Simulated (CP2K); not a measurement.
# C5H4O2 (SMILES O=Cc1ccco1): a chain of runs

Aim: a structure relaxation (singlet C5H4O2, PM6), then energy and forces (doublet [C5H4O2]+, PM6), then a structure relaxation (doublet [C5H4O2]+, PM6), then energy and gradient (singlet C5H4O2, PM6) of C5H4O2. 

The results are computed with CP2K 2026.2.

4 further runs of the same task are left out: 2 that didn't finish, 2 set aside as unsound or not needed.

**Experimental background.**

From CRC Handbook of Chemistry and Physics, for the gas at 298.15 K: heat of formation -36.1 kcal/mol.

The results are compared with them further down.

## Step 1: Starting point

C5H4O2: 11 atoms, total charge 0, spin state singlet. As SMILES, `O=Cc1ccco1`. The shape is that of a GFN2-xTB optimisation. This is one conformer, not always the lowest. The run starts from this shape.

Bond lengths: O1–C2 1.206 Å, C2–C3 1.447 Å, C3–C4 1.380 Å, C4–C5 1.405 Å, C5–C6 1.368 Å, C3–O7 1.356 Å, C6–O7 1.331 Å, C2–H8 1.107 Å, C4–H9 1.070 Å, C5–H10 1.070 Å, C6–H11 1.073 Å. Some angles: O1–C2–C3 125.2°, C2–C3–C4 131.4°, C2–C3–O7 119.2°, C4–C3–O7 109.5°, C3–C4–C5 106.3°, C4–C5–C6 105.8°, C5–C6–O7 111.2°, C3–O7–C6 107.3°, O1–C2–H8 121.9°, C3–C2–H8 112.9°.

## Step 2: A geometry optimisation at PM6 (run 1)

The input, gas.inp:

```
&GLOBAL
    PROJECT_NAME gas
    RUN_TYPE GEO_OPT
    PRINT_LEVEL LOW
&END GLOBAL
&FORCE_EVAL
    METHOD QS
    &DFT
        CHARGE 0
        MULTIPLICITY 1
        &QS
            METHOD PM6
            EPS_DEFAULT 1.0E-10
            &SE
                &COULOMB
                    CUTOFF [angstrom] 50
                    RC_RANGE [angstrom] 0
                &END COULOMB
                &EXCHANGE
                    CUTOFF [angstrom] 50
                    RC_RANGE [angstrom] 0
                &END EXCHANGE
            &END SE
        &END QS
        &POISSON
            PERIODIC NONE
            POISSON_SOLVER ANALYTIC
        &END POISSON
        &SCF
            SCF_GUESS ATOMIC
            EPS_SCF 1.0E-07
            MAX_SCF 100
            &DIAGONALIZATION
                ALGORITHM STANDARD
            &END DIAGONALIZATION
            &MIXING
                METHOD DIRECT_P_MIXING
                ALPHA 0.4
            &END MIXING
        &END SCF
        &PRINT
            &MOMENTS
                PERIODIC F
                REFERENCE COM
                MAX_MOMENT 1
            &END MOMENTS
            &MULLIKEN OFF
            &END MULLIKEN
            &HIRSHFELD OFF
            &END HIRSHFELD
        &END PRINT
    &END DFT
    &SUBSYS
        &CELL
            ABC [angstrom] 11.2 15.1 15
            PERIODIC NONE
        &END CELL
        &COORD
            O      0.371190    -1.642230     2.366320
            C      0.065130    -1.669900     1.199810
            C      0.008440    -0.518370     0.325370
            C      0.264870     0.817350     0.558940
            C      0.045740     1.479280    -0.661260
            C     -0.325950     0.508160    -1.550390
            O     -0.352360    -0.690020    -0.970910
            H     -0.205930    -2.612740     0.687870
            H      0.568350     1.242170     1.493440
            H      0.147650     2.526290    -0.859380
            H     -0.587140     0.560000    -2.589810
        &END COORD
        &TOPOLOGY
            &CENTER_COORDINATES
            &END CENTER_COORDINATES
        &END TOPOLOGY
    &END SUBSYS
&END FORCE_EVAL
&MOTION
    &GEO_OPT
        OPTIMIZER LBFGS
        MAX_ITER 100
        MAX_FORCE 4.5E-04
        RMS_FORCE 3.0E-04
    &END GEO_OPT
    &PRINT
        &TRAJECTORY
            &EACH
                GEO_OPT 1
            &END EACH
        &END TRAJECTORY
        &FORCES ON
            &EACH
                GEO_OPT 1
            &END EACH
        &END FORCES
        &RESTART OFF
        &END RESTART
        &RESTART_HISTORY OFF
        &END RESTART_HISTORY
    &END PRINT
&END MOTION
```

Command:

```console
$ OMP_NUM_THREADS=1 cp2k.psmp -i gas.inp > gas.out 2>&1
```

What it wrote:

```text
CP2K| version string:                                       CP2K version 2026.2
[...]
 GLOBAL| Method name                                                        CP2K
[...]
 GLOBAL| Run type                                                        GEO_OPT
[...]
                             - Atoms:                                         11
[...]
                             - Spherical basis functions:                     32
[...]
 Number of electrons:                                                         36
[...]
     1 P_Mix/Diag. 0.40E+00    0.0     0.73896278       -36.3669753102 -3.64E+01
[...]
  *** SCF run converged in    24 steps ***
[...]
 ENERGY| Total FORCE_EVAL ( QS ) energy [hartree]            -45.852472817402855
[...]
 OPT| Step number                                                              1
[...]
 OPT| Total energy [hartree]                                      -45.8586227506
[...]
 OPT| Step number                                                             19
[...]
 OPT| Total energy [hartree]                                      -45.8602970837
[...]
    16 DIIS/Diag.  0.51E-07    0.0     0.00000005       -45.8603005254 -4.26E-14
  *** SCF run converged in    16 steps ***
  Core-core repulsion energy [eV]:                           3255.92396910684101
  Core Hamiltonian energy [eV]:                             -2035.43221517714051
  Two-electron integral energy [eV]:                        -4936.82799060917296
  Electronic energy [eV]:                                   -4503.84621048172721
  Total energy [eV]:                                        -1247.92224137488597
  Atomic reference energy [eV]:                              1246.50549441151156
  Heat of formation [kcal/mol]:                               -32.67096370310991
[...]
 ENERGY| Total FORCE_EVAL ( QS ) energy [hartree]            -45.860300525443961
[...]
```

It took 1.3 s on 1 thread of Intel Xeon 6975P-C (Granite Rapids), shared host; peak memory 0.19 GiB.

The path in brief:

| step | energy from the first frame kept (eV) | largest force (eV/Å) |
| --- | --- | --- |
| 1 | 0.0000 | 0.8463 |
| 2 | -0.0177 | 0.4061 |
| 3 | -0.0265 | 0.3760 |
| 4 | -0.0345 | 0.6712 |
| 5 | -0.0383 | 0.3688 |
| 6 | -0.0396 | 0.2143 |
| 7 | -0.0417 | 0.0892 |
| 8 | -0.0431 | 0.1177 |
| 9 | -0.0433 | 0.2746 |
| 10 | -0.0442 | 0.0545 |
| 11 | -0.0443 | 0.0473 |
| 12 | -0.0445 | 0.0391 |
| 13 | -0.0447 | 0.0714 |
| 14 | -0.0450 | 0.0539 |
| 15 | -0.0451 | 0.0360 |
| 16 | -0.0452 | 0.0443 |
| 17 | -0.0453 | 0.0434 |
| 18 | -0.0455 | 0.0498 |
| 19 | -0.0456 | 0.0849 |
| 20 | -0.0457 | 0.0232 |
| 21 | -0.0457 | 0.0232 |

After the run. Bond lengths: O1–C2 1.211 Å, C2–C3 1.471 Å, C3–C4 1.375 Å, C4–C5 1.438 Å, C5–C6 1.374 Å, C3–O7 1.413 Å, C6–O7 1.390 Å, C2–H8 1.103 Å, C4–H9 1.077 Å, C5–H10 1.074 Å, C6–H11 1.070 Å. Some angles: O1–C2–C3 121.9°, C2–C3–C4 135.4°, C2–C3–O7 114.6°, C4–C3–O7 110.1°, C3–C4–C5 106.8°, C4–C5–C6 106.8°, C5–C6–O7 110.9°, C3–O7–C6 105.5°, O1–C2–H8 122.9°, C3–C2–H8 115.2°.

## Step 3: The doublet cation: energy and forces at PM6 (run 2)

The input, mol.inp:

```
&GLOBAL
  PROJECT_NAME mol
  RUN_TYPE ENERGY_FORCE
  PRINT_LEVEL MEDIUM
&END

&FORCE_EVAL
  METHOD QS
  &DFT
    CHARGE 1
    MULTIPLICITY 2
    UKS T
    &QS
      METHOD PM6
      EPS_DEFAULT 1.0E-10
      &SE
        &COULOMB
          CUTOFF [angstrom] 50
          RC_RANGE [angstrom] 0
        &END
        &EXCHANGE
          CUTOFF [angstrom] 50
          RC_RANGE [angstrom] 0
        &END
      &END
    &END
    &POISSON
      PERIODIC NONE
      POISSON_SOLVER ANALYTIC
    &END
    &SCF
      SCF_GUESS ATOMIC
      EPS_SCF 1.0E-07
      MAX_SCF 40
      &OT ON
        MINIMIZER DIIS
        PRECONDITIONER FULL_SINGLE_INVERSE
      &END
      &OUTER_SCF
        EPS_SCF 1.0E-07
        MAX_SCF 8
      &END
    &END
    &PRINT
      &MOMENTS
        PERIODIC F
        REFERENCE COM
        MAX_MOMENT 1
      &END
      &MO_CUBES
        NLUMO 5
        NHOMO -1
        WRITE_CUBE F
      &END
      &HIRSHFELD OFF
      &END
    &END
  &END
  &SUBSYS
    &CELL
      ABC [angstrom] 11.2 15.2 15
      PERIODIC NONE
    &END
    &COORD
      O      5.975741     5.912916     9.980856
      C      5.667837     5.879729     8.809836
      C      5.631591     7.094339     7.980310
      C      5.881500     8.430676     8.189140
      C      5.654856     9.096552     6.934885
      C      5.280221     8.128890     6.034462
      O      5.252286     6.876598     6.636584
      H      5.395934     4.946854     8.288743
      H      6.188149     8.901189     9.108618
      H      5.765755    10.150994     6.766029
      H      5.009465     8.106727     4.999733
    &END
    &TOPOLOGY
      &CENTER_COORDINATES
      &END
    &END
  &END
  &PRINT
    &FORCES ON
    &END
  &END
&END
```

Command:

```console
$ OMP_NUM_THREADS=1 cp2k.psmp -i mol.inp -o mol.out
```

What it wrote:

```text
CP2K| version string:                                       CP2K version 2026.2
[...]
 GLOBAL| Method name                                                        CP2K
[...]
 GLOBAL| Run type                                                   ENERGY_FORCE
[...]
                             - Atoms:                                         11
[...]
                             - Spherical basis functions:                     32
[...]
 Number of electrons:                                                         18
[...]
     1 OT DIIS     0.80E-01    0.0     0.13066506       -37.4709103053 -3.75E+01
[...]
     7 OT DIIS     0.80E-01    0.0     0.00000007       -45.5100501125 -3.01E-11
  *** SCF run converged in     7 steps ***
  Core-core repulsion energy [eV]:                           3255.92393072439154
  Core Hamiltonian energy [eV]:                             -1995.37169218014128
  Two-electron integral energy [eV]:                        -4997.88736297576452
  Electronic energy [eV]:                                   -4494.31537366802331
  Total energy [eV]:                                        -1238.39144294363200
  Atomic reference energy [eV]:                              1246.50549441151156
  Heat of formation [kcal/mol]:                               187.11448681057240
[...]
 SE_DIPOLE| Moment [Debye]          0.67761560      -2.88692009       4.25508900
 SE_DIPOLE| Derivative [a.u.]       0.00000000       0.00000000       0.00000000
 *** WARNING in qs_scf_post_se.F:140 :: Printing of MO cube files not ***
 *** implemented for Semi-Empirical method.                           ***
 ENERGY| Total FORCE_EVAL ( QS ) energy [hartree]            -45.510050112552591
[...]
```

Wall time 2 s (1 thread of Intel Xeon 6975P-C (Granite Rapids), shared host); peak memory 0.18 GiB.

## Step 4: The doublet cation: a structure relaxation at PM6 (run 3)

The input, mol.inp:

```
&FORCE_EVAL
  METHOD QS
  &DFT
    CHARGE 1
    MULTIPLICITY 2
    UKS T
    &QS
      METHOD PM6
      EPS_DEFAULT 1.0E-10
      &SE
        &COULOMB
          CUTOFF [angstrom] 50
          RC_RANGE [angstrom] 0
        &END COULOMB
        &EXCHANGE
          CUTOFF [angstrom] 50
          RC_RANGE [angstrom] 0
        &END EXCHANGE
      &END SE
    &END QS
    &POISSON
      PERIODIC NONE
      POISSON_SOLVER ANALYTIC
    &END POISSON
    &SCF
      SCF_GUESS ATOMIC
      EPS_SCF 1.0E-07
      MAX_SCF 40
      &OT
        MINIMIZER DIIS
        PRECONDITIONER FULL_SINGLE_INVERSE
      &END OT
      &OUTER_SCF
        EPS_SCF 1.0E-07
        MAX_SCF 8
      &END OUTER_SCF
    &END SCF
    &PRINT
      &MOMENTS
        PERIODIC F
        REFERENCE COM
        MAX_MOMENT 1
      &END MOMENTS
      &MULLIKEN OFF
      &END MULLIKEN
      &HIRSHFELD OFF
      &END HIRSHFELD
    &END PRINT
  &END DFT
  &SUBSYS
    &CELL
      ABC 11.2 15.2 15
      PERIODIC NONE
    &END CELL
    &COORD
      O      5.975741     5.912916     9.980856
      C      5.667837     5.879729     8.809836
      C      5.631591     7.094339     7.980310
      C      5.881500     8.430676     8.189140
      C      5.654856     9.096552     6.934885
      C      5.280221     8.128890     6.034462
      O      5.252286     6.876598     6.636584
      H      5.395934     4.946854     8.288743
      H      6.188149     8.901189     9.108618
      H      5.765755    10.150994     6.766029
      H      5.009465     8.106727     4.999733
    &END COORD
    &TOPOLOGY
      &CENTER_COORDINATES
      &END CENTER_COORDINATES
    &END TOPOLOGY
  &END SUBSYS
&END FORCE_EVAL
&MOTION
  &GEO_OPT
    OPTIMIZER LBFGS
    MAX_ITER 100
    MAX_FORCE 4.5E-04
    RMS_FORCE 3.0E-04
  &END GEO_OPT
  &PRINT
    &TRAJECTORY
      &EACH
        GEO_OPT 1
      &END EACH
    &END TRAJECTORY
    &FORCES ON
      &EACH
        GEO_OPT 1
      &END EACH
    &END FORCES
    &RESTART OFF
    &END RESTART
    &RESTART_HISTORY OFF
    &END RESTART_HISTORY
  &END PRINT
&END MOTION
&GLOBAL
  PROJECT_NAME mol
  RUN_TYPE GEO_OPT
  PRINT_LEVEL LOW
&END GLOBAL
```

Command:

```console
$ OMP_NUM_THREADS=1 cp2k.psmp -i mol.inp -o mol.out
```

What it wrote:

```text
CP2K| version string:                                       CP2K version 2026.2
[...]
 GLOBAL| Method name                                                        CP2K
[...]
 GLOBAL| Run type                                                        GEO_OPT
[...]
                             - Atoms:                                         11
[...]
                             - Spherical basis functions:                     32
[...]
 Number of electrons:                                                         18
[...]
     1 OT DIIS     0.80E-01    0.0     0.13066506       -37.4709103053 -3.75E+01
[...]
  *** SCF run converged in     7 steps ***
[...]
 ENERGY| Total FORCE_EVAL ( QS ) energy [hartree]            -45.510050112552591
[...]
 OPT| Step number                                                              1
[...]
 OPT| Total energy [hartree]                                      -45.5184999632
[...]
 OPT| Step number                                                             20
[...]
 OPT| Total energy [hartree]                                      -45.5210465114
[...]
    29 OT DIIS     0.80E-01    0.0     0.00000009       -45.5210469309 -1.25E-11
  *** SCF run converged in    29 steps ***
  Core-core repulsion energy [eV]:                           3235.51425926530374
  Core Hamiltonian energy [eV]:                             -1993.78665067039287
  Two-electron integral energy [eV]:                        -4960.83658036534416
  Electronic energy [eV]:                                   -4474.20494085306473
  Total energy [eV]:                                        -1238.69068158776145
  Atomic reference energy [eV]:                              1246.50549441151156
  Heat of formation [kcal/mol]:                               180.21387919773622
[...]
 ENERGY| Total FORCE_EVAL ( QS ) energy [hartree]            -45.521046930853245
[...]
```

Wall time 9.3 s (1 thread of Intel Xeon 6975P-C (Granite Rapids), shared host); peak memory 0.19 GiB.

Steps, from the record of the run:

| step | energy from the first frame kept (eV) | largest force (eV/Å) |
| --- | --- | --- |
| 1 | 0.0000 | 1.5661 |
| 2 | -0.0349 | 0.8818 |
| 3 | -0.0486 | 0.5306 |
| 4 | -0.0612 | 0.2154 |
| 5 | -0.0644 | 0.1463 |
| 6 | -0.0655 | 0.1253 |
| 7 | -0.0663 | 0.1015 |
| 8 | -0.0670 | 0.0767 |
| 9 | -0.0672 | 0.1419 |
| 10 | -0.0675 | 0.0541 |
| 11 | -0.0677 | 0.0398 |
| 12 | -0.0678 | 0.0418 |
| 13 | -0.0681 | 0.0558 |
| 14 | -0.0684 | 0.1072 |
| 15 | -0.0689 | 0.0436 |
| 16 | -0.0690 | 0.0278 |
| 17 | -0.0691 | 0.0641 |
| 18 | -0.0692 | 0.0258 |
| 19 | -0.0692 | 0.0314 |
| 20 | -0.0693 | 0.0329 |
| 21 | -0.0693 | 0.0158 |
| 22 | -0.0693 | 0.0158 |

After the run. Bond lengths: O1–C2 1.192 Å, C2–C3 1.538 Å, C3–C4 1.440 Å, C4–C5 1.381 Å, C5–C6 1.434 Å, C3–O7 1.391 Å, C6–O7 1.382 Å, C2–H8 1.101 Å, C4–H9 1.094 Å, C5–H10 1.093 Å, C6–H11 1.087 Å. Some angles: O1–C2–C3 117.3°, C2–C3–C4 133.4°, C2–C3–O7 117.1°, C4–C3–O7 109.4°, C3–C4–C5 107.0°, C4–C5–C6 107.1°, C5–C6–O7 110.0°, C3–O7–C6 106.6°, O1–C2–H8 129.1°, C3–C2–H8 113.6°.

## Step 5: Energy and forces at PM6 (run 4)

The input, calc.inp:

```
&GLOBAL
    PROJECT_NAME calc
    RUN_TYPE ENERGY_FORCE
    PRINT_LEVEL MEDIUM
&END GLOBAL
&FORCE_EVAL
    METHOD Quickstep
    &DFT
        &QS
            METHOD PM6
            EPS_DEFAULT 1.0E-10
            &SE
                &COULOMB
                    CUTOFF [angstrom] 50
                    RC_RANGE [angstrom] 0
                &END COULOMB
                &EXCHANGE
                    CUTOFF [angstrom] 50
                    RC_RANGE [angstrom] 0
                &END EXCHANGE
            &END SE
        &END QS
        ! isolated system
        &POISSON
            PERIODIC NONE
            POISSON_SOLVER ANALYTIC
        &END POISSON
        &SCF
            SCF_GUESS ATOMIC
            EPS_SCF 1.0E-07
            MAX_SCF 100
            &DIAGONALIZATION
                ALGORITHM STANDARD
            &END DIAGONALIZATION
            &MIXING
                METHOD DIRECT_P_MIXING
                ALPHA 0.4
            &END MIXING
        &END SCF
        &PRINT
            &MOMENTS
                PERIODIC F
                REFERENCE COM
                MAX_MOMENT 1
            &END MOMENTS
            &MO ON
                ENERGIES T
                OCCUPATION_NUMBERS T
                NDIGITS 6
                &EACH
                    QS_SCF 0
                &END EACH
                ADD_LAST NUMERIC
            &END MO
            &HIRSHFELD OFF
            &END HIRSHFELD
        &END PRINT
    &END DFT
    &SUBSYS
        ! box in angstrom
        &CELL
            ABC 11.2 15.3 15
            PERIODIC NONE
        &END CELL
        &COORD
            O      5.986318     6.027328     9.990809
            C      5.668520     5.869040     8.852612
            C      5.618854     7.116109     7.953065
            C      5.883036     8.513486     8.182343
            C      5.668851     9.165959     6.983698
            C      5.276009     8.172414     6.027575
            O      5.248027     6.926979     6.625832
            H      5.396648     4.938454     8.330127
            H      6.193357     8.941322     9.140046
            H      5.771564    10.233848     6.775319
            H      5.005274     8.182360     4.974532
        &END COORD
        &TOPOLOGY
            &CENTER_COORDINATES
            &END CENTER_COORDINATES
        &END TOPOLOGY
    &END SUBSYS
    &PRINT
        &FORCES ON
        &END FORCES
    &END PRINT
&END FORCE_EVAL
```

Command:

```console
$ OMP_NUM_THREADS=1 cp2k.psmp -i calc.inp -o calc.out
```

What it wrote:

```text
CP2K| version string:                                       CP2K version 2026.2
[...]
 GLOBAL| Method name                                                        CP2K
[...]
 GLOBAL| Run type                                                   ENERGY_FORCE
[...]
                             - Atoms:                                         11
[...]
                             - Spherical basis functions:                     32
[...]
 Number of electrons:                                                         36
[...]
     1 P_Mix/Diag. 0.40E+00    0.0     0.73320731       -36.5833259053 -3.66E+01
[...]
    26 DIIS/Diag.  0.78E-07    0.0     0.00000005       -45.8483620277 -5.68E-14
  *** SCF run converged in    26 steps ***
  Core-core repulsion energy [eV]:                           3235.51422458090929
  Core Hamiltonian energy [eV]:                             -2032.60253578279367
  Two-electron integral energy [eV]:                        -4901.01813425488945
  Electronic energy [eV]:                                   -4483.11160291023862
  Total energy [eV]:                                        -1247.59737832932933
  Atomic reference energy [eV]:                              1246.50549441151156
  Heat of formation [kcal/mol]:                               -25.17944330868096
[...]
 SE_DIPOLE| Moment [Debye]          0.63808852      -0.42813734       2.70806334
 SE_DIPOLE| Derivative [a.u.]       0.00000000       0.00000000       0.00000000
 ENERGY| Total FORCE_EVAL ( QS ) energy [hartree]            -45.848362027671513
[...]
```

Run time: 0.86 s. Hardware: 1 thread of Intel Xeon 6975P-C (Granite Rapids), shared host; peak memory 0.19 GiB.

## Step 6: Summary of results

```
                                                               quantity           value
                                    run 1, PM6: total energy at the end    -45.86030 Eh
                                              run 1, PM6: dipole moment          3.19 D
                                          run 1, PM6: heat of formation  -32.7 kcal/mol
                                    doublet cation, run 2: total energy    -45.51005 Eh
       doublet cation, run 2: heat of formation at this unrelaxed shape  187.1 kcal/mol
                        doublet cation, run 2: largest force on an atom      3.493 eV/Å
                         doublet cation, run 3: total energy at the end    -45.52105 Eh
                               doublet cation, run 3: heat of formation  180.2 kcal/mol
                                               run 4, PM6: total energy    -45.84836 Eh
                                              run 4, PM6: dipole moment          2.81 D
                                                run 4, PM6: HOMO energy        -9.41 eV
                  run 4, PM6: heat of formation at this unrelaxed shape  -25.2 kcal/mol
                                   run 4, PM6: largest force on an atom      3.277 eV/Å
adiabatic ionisation energy (to the doublet cation, no zero-point term)        9.232 eV
```

The adiabatic ionisation energy (to the doublet cation, no zero-point term) is 9.23 eV (891 kJ/mol). The largest force (run 4, PM6) is 3.28 eV/Å: the shape isn't a stationary point for this species at this level. The optimisation (run 1, PM6) took 20 steps. The measured heat of formation at 298 K is -36.1 kcal/mol (CRC Handbook of Chemistry and Physics); the method is off by +3.4 kcal/mol. The optimisation (doublet cation, run 3) took 21 steps.
